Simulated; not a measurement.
# MnF3: densities and their differences, part 3 of 3

For MnF3 at its listed geometry, this session asks how the density differs from that of free atoms, which states sit where, how compression changes the bonding charge, how the density follows a moved atom and how the functional moves the density.

DFT PBE+U, scalar-relativistic, plane waves, PAW.

## Step 7: The same cell with LDA+U

The input, input.yaml:

```yaml
crystal:
  lattice:
    - [0.0, -5.037, 0.0]
    - [-4.452, -2.5185, 0.0]
    - [-1.2697115178, -2.5185, -4.4775418357]
  atoms:
    - { symbol: Mn, position: [0.0, 0.0, 0.5], spin: 3.23 }
    - { symbol: Mn, position: [0.5, 0.5, 0.0], spin: 3.23 }
    - { symbol: F, position: [0.84, 0.624, 0.768], spin: 0.03 }
    - { symbol: F, position: [0.232, 0.876, 0.732], spin: 0.03 }
    - { symbol: F, position: [0.16, 0.376, 0.232], spin: 0.03 }
    - { symbol: F, position: [0.768, 0.124, 0.268], spin: 0.03 }
    - { symbol: F, position: [0.633, 0.25, 0.75], spin: 0.02 }
    - { symbol: F, position: [0.367, 0.75, 0.25], spin: 0.02 }
magnetization:
  spin_polarized: true
basis:
  ecutwfc: 420
  fft_grid_basis: typed
kpoints:
  mp_grid: { grid: [6, 6, 6] }
hamiltonian:
  xc: lda
  hubbard: { sites: [{ species: Mn, l: d, u_eff: 3.9 }] }
  pseudopotentials: { kind: paw }
scf:
  occupations: { method: gaussian, width: 0.05 }
output:
  forces: true
  stress: true
  eigenvalues: true
  bader: true
  write_density: true
  volumetric_format: npy
  populations: true
```

Command:

```console
$ dft run input.yaml --threads 2 --pin off --max-ram 4096MiB --backend cpu --events-out ev --progress --plain --runs-dir out
```

The program printed:

```text
Warning: RAYON_NUM_THREADS=2 ignored (pool sized by the plan → 2); use --threads N
Mn: projections on atomic orbitals take those of the free atom [Ne] 3s2 3p6 3d5 4s2, of charge +0.00 (hamiltonian.pseudopotentials.projection_atoms); the dataset's partial waves leave at most 9.0e-7 of an orbital's norm unspanned inside its sphere
F: projections on atomic orbitals take those of the free atom [He] 2s2 2p5, of charge +0.00 (hamiltonian.pseudopotentials.projection_atoms); the dataset's partial waves leave at most 1.6e-8 of an orbital's norm unspanned inside its sphere
Engine: dft, aarch64-unknown-linux-gnu
Pseudopotentials: kind: paw
Pseudopotential: Mn, paw, valence charge 15, recommended cutoff 420 eV (normal), Mn.paw
Pseudopotential: F, paw, valence charge 7, recommended cutoff 420 eV (normal), F.paw
Functional definition: SPW92
  exchange = slater_x
  correlation = pw_c
Crystal: 8 atoms, lattice volume = 100.408 Å³
Basis set: ecut = 420 eV, 1967 PW (Γ)
Bands: 48, of which v1, the nominal top of the filled ones, is band 36 counted from 1 (35 counted from 0)
Symmetry: 4 space group operations
Space group: C2/c (ITA 15), of the structure as read, at distance tolerance 4.6e-5 Å
Magnetic group: BNS 15.85 (UNI 92), of the structure as read, at distance tolerance 4.6e-5 Å
k-points: 68 of 216
Non-local potential: Mn, projectors of the file, l = 0: 3, l = 1: 2, l = 2: 3, l = 3: 1
Non-local potential: F, projectors of the file, l = 0: 2, l = 1: 2, l = 2: 1
PAW form: soft (Blöchl's): semilocal exchange-correlation on the pseudo side does not see the compensation charge
PAW frozen core: Mn, regenerated for the run's functional, and the local potential with it (the file was generated under x = pbe(κ = 0.804, μ = 0.2195149727645171), c = pbe(β = 0.06672455060314922))
PAW frozen core: F, regenerated for the run's functional, and the local potential with it (the file was generated under x = pbe(κ = 0.804, μ = 0.2195149727645171), c = pbe(β = 0.06672455060314922))
PAW one-centre angular grid: Mn, 590 points (default); XC on 64 Gauss nodes
PAW one-centre angular grid: F, 110 points (default); XC on 64 Gauss nodes
Initial density: superposition of atomic densities (chi_scale 0.1, normalization cell, long waves kept (reshape's long-wave potential 0.04 eV rms))
Starting moments: Σ|m| = 6.62 μB on 8 of 8 sites
Initial wavefunctions: pseudopotential atomic-orbital guess
Functional: x = slater, c = lda
SCF iter   1: F=—  HF=-12471.831417 eV  |F-HF|=—  |Δ(HF+E_count)|=         —  Δρ=4.38e-1 (↑2.23e-1 ↓4.38e-1)  dr2=4.28e2  dr2_m=1.21e1  M=3.542 μB ∫|m|=3.547 μB  β_m=0.30  ethr=3.10e-3  ⟨swp⟩=6.2  Hψ=26438  notcnv=0  defer=7
preconditioner: auto → Kerker (q_TF=auto, 2.581 Å⁻¹)  [metal: Δε(μ)=0.001 eV  Ē_g=13.612 eV  σ=0.050 eV  W_gap=0.01  n_scr=26 (ndim 8)  ℏωp=27.7 eV  f_vac=0.131  D(μ)=18.89/eV (n_scr^D=336)]
spin=Collinear: Kerker preconditioning applied to the charge; magnetization (m = ρ↑ − ρ↓) channel mixes plain (no charge-response kernel on spin).
SCF iter   2: F=—  HF=-12445.660270 eV  |F-HF|=—  |Δ(HF+E_count)|=    2.62e1  Δρ=1.54e-1 (↑8.95e-2 ↓1.54e-1)  dr2=2.41e1  dr2_m=4.49e0  M=8.000 μB ∫|m|=8.045 μB  β_m=0.30  ethr=3.10e-3  ⟨swp⟩=4.0  Hψ=20567  notcnv=0  defer=546
preconditioner: auto → Resta (q_TF=auto, 2.581 Å⁻¹)  ε∞=3.9  [insulator: Δε(μ)=0.111 eV  Ē_g=16.197 eV  σ=0.050 eV  W_gap=0.87  n_scr=26 (ndim 8)  ℏωp=27.7 eV  f_vac=0.101  D(μ)=0.07/eV (n_scr^D=0)  ε∞_Penn≈3.9]
spin=Collinear: Resta preconditioning applied to the charge; magnetization (m = ρ↑ − ρ↓) channel mixes plain (no charge-response kernel on spin).
SCF iter   3: F=—  HF=-12442.455462 eV  |F-HF|=—  |Δ(HF+E_count)|=    3.20e0  Δρ=9.87e-2 (↑5.20e-2 ↓9.87e-2)  dr2=6.69e0  dr2_m=2.90e0  M=8.000 μB ∫|m|=8.081 μB  β_m=0.30  ethr=3.10e-3  ⟨swp⟩=3.6  Hψ=14556  notcnv=0  defer=554
SCF iter   4: F=—  HF=-12442.392811 eV  |F-HF|=—  |Δ(HF+E_count)|=   6.27e-2  Δρ=5.28e-2 (↑5.28e-2 ↓4.50e-2)  dr2=3.72e-1  dr2_m=2.04e0  M=8.000 μB ∫|m|=8.137 μB  β_m=0.30  ethr=3.10e-3  ⟨swp⟩=3.9  Hψ=15017  notcnv=0  defer=570
SCF iter   5: F=—  HF=-12442.911847 eV  |F-HF|=—  |Δ(HF+E_count)|=   5.19e-1  Δρ=3.87e-2 (↑3.04e-2 ↓3.87e-2)  dr2=1.29e-1  dr2_m=1.08e0  M=8.000 μB ∫|m|=8.145 μB  β_m=0.30  ethr=5.17e-4  ⟨swp⟩=2.5  Hψ=14067  notcnv=0  defer=567
SCF iter   6: F=—  HF=-12443.167491 eV  |F-HF|=—  |Δ(HF+E_count)|=   2.56e-1  Δρ=2.77e-2 (↑2.30e-2 ↓2.77e-2)  dr2=5.21e-2  dr2_m=5.86e-1  M=8.000 μB ∫|m|=8.157 μB  β_m=0.30  ethr=1.80e-4  ⟨swp⟩=2.6  Hψ=9288  notcnv=0  defer=567
Mixer restart at iter 6: flushing history
spin-set hold released at iteration 6 (site moments contracting): the magnetisation degrees of freedom join the quasi-Newton model from the next iteration; the mixer history was flushed
SCF iter   7: F=—  HF=-12443.288099 eV  |F-HF|=—  |Δ(HF+E_count)|=   1.21e-1  Δρ=1.98e-2 (↑1.71e-2 ↓1.98e-2)  dr2=2.20e-2  dr2_m=3.10e-1  M=8.000 μB ∫|m|=8.166 μB  β_m=0.65  ethr=7.24e-5  ⟨swp⟩=2.3  Hψ=8295  notcnv=0  defer=568
SCF iter   8: F=—  HF=-12443.422749 eV  |F-HF|=—  |Δ(HF+E_count)|=   1.35e-1  Δρ=1.74e-3 (↑1.47e-3 ↓1.74e-3)  dr2=8.15e-3  dr2_m=2.89e-4  M=8.000 μB ∫|m|=8.186 μB  β_m=0.56  ethr=3.05e-5  ⟨swp⟩=2.0  Hψ=11331  notcnv=0  defer=568
SCF iter   9: F=—  HF=-12443.420923 eV  |F-HF|=—  |Δ(HF+E_count)|=   1.83e-3  Δρ=7.57e-4 (↑7.57e-4 ↓4.38e-4)  dr2=4.61e-4  dr2_m=8.68e-5  M=8.000 μB ∫|m|=8.188 μB  β_m=0.68  ethr=1.13e-5  ⟨swp⟩=2.1  Hψ=9923  notcnv=0  defer=570
SCF iter  10: F=—  HF=-12443.421044 eV  |F-HF|=—  |Δ(HF+E_count)|=   1.20e-4  Δρ=2.65e-4 (↑2.65e-4 ↓1.56e-4)  dr2=6.17e-5  dr2_m=1.36e-5  M=8.000 μB ∫|m|=8.188 μB  β_m=0.84  ethr=6.40e-7  ⟨swp⟩=2.2  Hψ=9818  notcnv=0  defer=570
SCF iter  11: F=—  HF=-12443.421096 eV  |F-HF|=—  |Δ(HF+E_count)|=   5.18e-5  Δρ=6.62e-5 (↑6.62e-5 ↓2.94e-5)  dr2=4.49e-6  dr2_m=8.43e-7  M=8.000 μB ∫|m|=8.188 μB  β_m=0.90  ethr=8.57e-8  ⟨swp⟩=2.4  Hψ=9811  notcnv=0  defer=570
SCF iter  12: F=—  HF=-12443.421099 eV  |F-HF|=—  |Δ(HF+E_count)|=   3.18e-6  Δρ=3.70e-5 (↑3.70e-5 ↓1.85e-5)  dr2=1.36e-6  dr2_m=1.57e-7  M=8.000 μB ∫|m|=8.188 μB  β_m=0.88  ethr=6.24e-9  ⟨swp⟩=2.0  Hψ=10769  notcnv=0  defer=570
SCF iter  13: F=—  HF=-12443.421099 eV  |F-HF|=—  |Δ(HF+E_count)|=   4.56e-8  Δρ=1.14e-5 (↑1.14e-5 ↓9.37e-6)  dr2=2.47e-7  dr2_m=1.12e-8  M=8.000 μB ∫|m|=8.188 μB  β_m=0.94  ethr=1.90e-9  ⟨swp⟩=2.0  Hψ=10582  notcnv=0  defer=570
SCF iter  14: F=-12443.421099 eV  HF=-12443.421099 eV  |F-HF|=7.65e-8  |Δ(HF+E_count)|=   4.30e-8  Δρ=6.49e-6 (↑6.49e-6 ↓5.44e-6)  dr2=8.54e-8  dr2_m=1.84e-9  M=8.000 μB ∫|m|=8.188 μB  ethr=1.39e-10  ⟨swp⟩=11.4  Hψ=30089  notcnv=0
SCF 1 converged in 14 iterations: F = -12443.421099 eV  dr2 = 8.54e-8
SCF converged after 14 iterations
Magnetization: 8.0000 μB (40.0000 up, 32.0000 down)
Absolute magnetization: 8.2030 μB (∫|ρ↑−ρ↓|, with the PAW one-centre terms)
Spin contamination: 0.0738 ħ² per cell (⟨S²⟩ above its minimum at these occupations)
Per-site moments (μB) at R_I (Å): [(3.2123192237863596, 0.7402799392887672), (3.2123192237863605, 0.7402799392887671), (0.03861450976561403, 0.7402799392887671), (0.03861450976561414, 0.7402799392887676), (0.03861450976561382, 0.7402799392887672), (0.03861450976561431, 0.7402799392887672), (0.01814483118356799, 0.7876974963943066), (0.018144831183567748, 0.7876974963943066)]
Free energy (F): -12443.421099 eV
Harris-Foulkes:  -12443.421099 eV  (|F-HF|=7.65e-8)
Internal energy: -12443.421099 eV  (E = F + TS)
E sigma→0 (E₀):  -12443.421099 eV
Fermi energy:    3.725315 eV
--- Per-component energies (eV) ---
  E_band       = -1071.987092
  E_kinetic    = 1818.345383
  E_local      = -9207.173356  (includes V_loc(G=0)·N_el)
  E_nonlocal   = 951.237788
  E_hartree    = 3627.779772
  E_xc         = -685.529214
  E_vxc        = -885.650190  (∫ρ·V_xc dr)
  E_hubbard    = 2.965691  (on-site DFT+U / exact-exchange correction)
  E_vhub       = -13.208669  (the Hubbard potential's part of the band-sum identity)
  E_paw        = -3607.218364  (= ΣΔE_a)
  E_vpaw       = -991.100215  (= ΣTr[D̂ρ^β])
  E_aug_tail   = 0.012140  (compensation charges beyond the density's cutoff)
  E_ewald      = -5345.288355
  E_core_change = 1.447416  (= ΣΔE_core)
  E_smearing   = -0.000000  (= −TS)
  E_closure    = -0.000000  (closes the sum)
  Σ components = -12443.421099   (vs F -12443.421099, Δ=0.00e0)
--- Forces (eV/Å), atoms counted from 1 ---
  atom   1  Mn    -0.00000000    -0.00000000    -0.00000000
  atom   2  Mn    -0.00000000     0.00000000     0.00000000
  atom   3  F     -0.11110270    -0.25283074     0.24748012
  atom   4  F      0.11110270    -0.25283074    -0.24748012
  atom   5  F      0.11110270     0.25283074    -0.24748012
  atom   6  F     -0.11110270     0.25283074     0.24748012
  atom   7  F     -0.00000000    -0.11848134     0.00000000
  atom   8  F      0.00000000     0.11848134    -0.00000000
  max |Σ_I F_I| component: 0.00e0 eV/Å
--- Stress (GPa, compression-positive) ---
       -3.112147      -0.000000      -0.458545
       -0.000000      -0.187771       0.000000
       -0.458564       0.000000      -1.634628
  P = ⅓ Tr σ = -1.6448 GPa (-16.448 kbar)
--- Band table (eV; the first three rows and the last of 136) ---
  k-point 0 ↑: bands = ["-77.4160", "-77.4152", "-46.7243", "-46.7234", "-46.4950", "-46.4836", "-46.1947", "-46.1923", "-19.1503", "-18.4051", "-18.3720", "-18.3484", "-18.1645", "-18.1278", "-3.6332", "-3.4811", "-3.2325", "-2.9742", "-2.8815", "-2.7909", "-1.7630", "-1.7109", "-1.3782", "-1.0858", "-0.8204", "-0.6115", "0.2037", "0.5051", "0.6078", "0.6211", "0.7591", "0.8577", "0.9395", "0.9710", "1.0766", "1.4818", "1.5914", "1.8325", "2.4744", "2.5297", "5.5612", "5.7396", "9.1921", "14.5924", "15.5552", "16.0371", "16.0543", "16.9489"]
  k-point 1 ↑: bands = ["-77.4159", "-77.4153", "-46.7242", "-46.7234", "-46.4943", "-46.4844", "-46.1945", "-46.1924", "-19.0995", "-18.4302", "-18.3959", "-18.3224", "-18.1918", "-18.1397", "-3.5268", "-3.4125", "-3.1027", "-2.8717", "-2.8372", "-2.7000", "-1.9345", "-1.8741", "-1.6093", "-1.1006", "-0.9511", "-0.7781", "0.2486", "0.4180", "0.5298", "0.6359", "0.7540", "0.8288", "0.9882", "1.1545", "1.3200", "1.5241", "1.6447", "1.7924", "2.5005", "2.5107", "5.4513", "5.6084", "9.5339", "14.0675", "15.5965", "16.0594", "16.0902", "16.6915"]
  k-point 2 ↑: bands = ["-77.4158", "-77.4154", "-46.7241", "-46.7236", "-46.4922", "-46.4865", "-46.1941", "-46.1929", "-18.9589", "-18.5675", "-18.3697", "-18.3039", "-18.2306", "-18.1715", "-3.2477", "-3.2214", "-2.8635", "-2.6209", "-2.6180", "-2.4503", "-2.3034", "-2.1503", "-1.9708", "-1.4462", "-1.3331", "-1.1874", "0.3688", "0.3881", "0.5646", "0.6485", "0.6800", "0.7927", "1.2080", "1.4036", "1.4803", "1.5622", "1.7214", "1.7772", "2.5580", "2.6031", "5.2113", "5.3076", "10.4336", "12.9215", "15.8970", "16.1696", "16.2388", "16.4367"]
  k-point 67 ↓: bands = ["-73.2716", "-73.2716", "-43.0683", "-43.0683", "-42.4773", "-42.4773", "-41.8118", "-41.8118", "-18.6058", "-18.5769", "-18.1989", "-18.1717", "-18.0989", "-18.0691", "-2.4281", "-2.4046", "-1.8837", "-1.7705", "-1.1325", "-1.1202", "-0.9406", "-0.8307", "-0.1296", "0.0215", "0.0929", "0.2884", "0.5859", "0.6701", "0.7053", "0.8153", "1.0916", "1.1699", "6.9099", "6.9168", "7.1940", "7.2178", "7.3204", "7.3402", "7.6768", "7.7253", "8.5725", "8.6160", "12.9414", "13.0773", "14.3888", "14.5207", "16.6874", "17.5275"]
Occupation matrices written to <dir>
--- Löwdin populations: 8 sites ---
  site symbol       q [e]    m [muB]
     0     Mn     13.3560     3.8060
     1     Mn     13.3560     3.8060
     2      F      7.5061     0.0603
     3      F      7.5061     0.0603
     4      F      7.5061     0.0603
     5      F      7.5061     0.0603
     6      F      7.5111     0.0408
     7      F      7.5111     0.0408
  spilling = 0.003352 (of n_electrons = 72.000000)
--- Bader charges: 8 sites ---
  site symbol  charge [e]  shift [e]    m [muB]
     0     Mn      1.9933     0.0074     3.7641
     1     Mn      1.9933     0.0074     3.7641
     2      F     -0.6642     0.0026     0.0861
     3      F     -0.6642     0.0026     0.0861
     4      F     -0.6642     0.0026     0.0861
     5      F     -0.6642     0.0026     0.0861
     6      F     -0.6649     0.0022     0.0636
     7      F     -0.6649     0.0022     0.0636
  estimated error of the sums over rays = 2.0e-4 e
```

Run time: 1.9 min. Hardware: 2 threads of Arm Neoverse N1, shared host; peak memory 0.84 GiB.

Density with LDA+U less that of the base run, valid outside the PAW spheres.

The difference in a lattice plane of the grid's cell (edges 5.04 and 5.11 Å, at 0.250 of the third edge), which holds F.

Ten even steps from ' ' (-44.40 × 10⁻³ e/Å³) to '@' (6.99 × 10⁻³ e/Å³):
```
@@@@@@@@@@@@@@%%@@@@@@%%%%%%%%%%%%%%%%%%%%%%%%@@
@@@@@@@@@@%%##**##%%%%%%%%%%%%%%%%%%%%%%%%%%%%@@
@@@@@@@@%%##==----==**%%%%%%%%%%%%%%%%%%%%%%%%%%
@@@@@@@@%%**--..  ..--++%%%%%%%%%%%%%%%%%%%%%%%%
%%@@@@@@@@##==..    ..--**%%%%%%%%%%%%%%%%%%%%%%
%%%%@@@@@@%%##==......::++##%%%%%%%%%%%%%%%%%%%%
%%%%@@@@@@@@@@##++------++##%%%%%%%%%%%%%%%%%%%%
%%%%@@@@@@@@@@@@%%##****##%%%%%%%%%%%%%%%%%%%%%%
%%%%%%%%@@@@@@@@@@@@@@@@@@@@@@@@%%%%%%%%%%%%%%%%
##++++++##%%@@@@@@@@@@@@@@@@@@@@@@%%%%%%%%%%%%%%
**==::..--++%%@@@@@@@@@@@@@@@@@@@@@@%%%%%%%%%%%%
##==::....::++%%@@@@@@@@@@@@@@@@@@@@@@@@@@@@@@%%
%%**--..  ..--**%%@@@@@@@@@@@@@@@@@@@@@@@@@@@@@@
@@%%**--    ::++%%@@@@@@@@@@@@%%####%%%%@@@@@@@@
@@@@%%##++--==**%%@@@@@@@@@@%%##++--==**%%@@@@@@
@@@@@@@@%%####%%%%@@@@@@@@@@%%**--..  ::++##@@@@
@@@@@@@@@@@@@@@@@@@@@@@@@@@@@@##==..    ::++##@@
@@@@@@@@@@@@@@@@@@@@@@@@@@@@@@%%**--..  ..--**%%
@@@@@@@@@@@@@@@@@@@@@@%%%%%%%%%%%%**--::..--**%%
@@@@@@@@@@@@@@@@@@@@@@%%%%%%%%%%%%%%##++++++##%%
```
Columns run along the first of these edges and rows up along the second, over one cell in 24 and 20 even steps from the bottom left corner. Atoms in the plane (fractional): F at (0.16, 0.38), F at (0.77, 0.12), F at (0.37, 0.75).

> How does the change of level move the electrons?

LDA+U has more density at the edge of the Mn core regions (up to 0.01 e/Å³) and less at the edge of the F core regions (by 0.02 e/Å³). Bader charges are Mn +2.04 and F −0.68 e with PBE+U and Mn +1.99 and F −0.66 e with LDA+U. The gap on the mesh is 1.08 eV with PBE+U and 0.90 eV with LDA+U. The integrated |spin density| goes from 8.2 to 8.2 μB a cell.

## Step 8: Outcome

The summary covers parts 1 to 3.

| quantity | value |
| --- | --- |
| gap on the mesh | 1.08 eV |
| pressure | 8.5 GPa |
| Bader charges | Mn +2.04, F -0.68 e |
| moment | 8.00 μB/cell |
| the top of the valence band | F 2p (50 %) and Mn 3d (45 %) |
| the bottom of the conduction band | Mn 3d (65 %) and F 2p (30 %) |
| at 90 % volume | 27.3 GPa, gap 1.19 eV, Bader Mn +2.04, F -0.68 e |
| stiffness against the shift of F8 | 7.1 eV/Å² |
| with LDA+U | gap 0.90 eV, -1.6 GPa, 1.9 min against 1.9 min |

F–Mn goes from 1.79 to 1.73 Å with the volume, and the deformation density at its midpoint stays at +0.04 e/Å³.
